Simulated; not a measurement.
Crystal: YP2Pd2.

```xyz
5
Lattice="-2.0427 2.0427 4.9285 2.0427 -2.0427 4.9285 2.0427 2.0427 -4.9285" Properties=species:S:1:pos:R:3 pbc="T T T"
Pd    2.0427    0.0000    2.4643
Pd    0.0000    2.0427    2.4643
Y     0.0000    0.0000    0.0000
P     0.0000    0.0000    6.0183
P     0.0000    0.0000    3.8387
```

The cell is a database's computed one.

Base run:

```yaml
Program: an electronic-structure code
Functional: LDA
Potentials_or_basis: all-electron LAPW, scalar-relativistic
Cutoff: 242 eV
Density_cutoff: 968 eV
Basis_error_allowed: 0.002 eV/atom
k_mesh: 9 × 9 × 9
Occupations: fermi-dirac, width 0.05 eV
Spin: no spin polarisation
```

Its results: pressure -7.1 GPa; largest force 0.484 eV/Å.

Q: The run is repeated on the same cell with these changes: functional from LDA to PBEsol. What comes out?

A: Pressure -3.8 GPa; largest force 0.396 eV/Å.


Not every run made on this cell is shown here.

Wall-clock times with 5 atoms in the input: PBEsol band structure, 2.3 min; LDA band structure, 2.4 min. They ran on 4 threads of Intel Xeon at 2.5 GHz (Skylake/Cascade Lake). Each time covers all that its run computed. The hosts were shared, and the program was a development build.
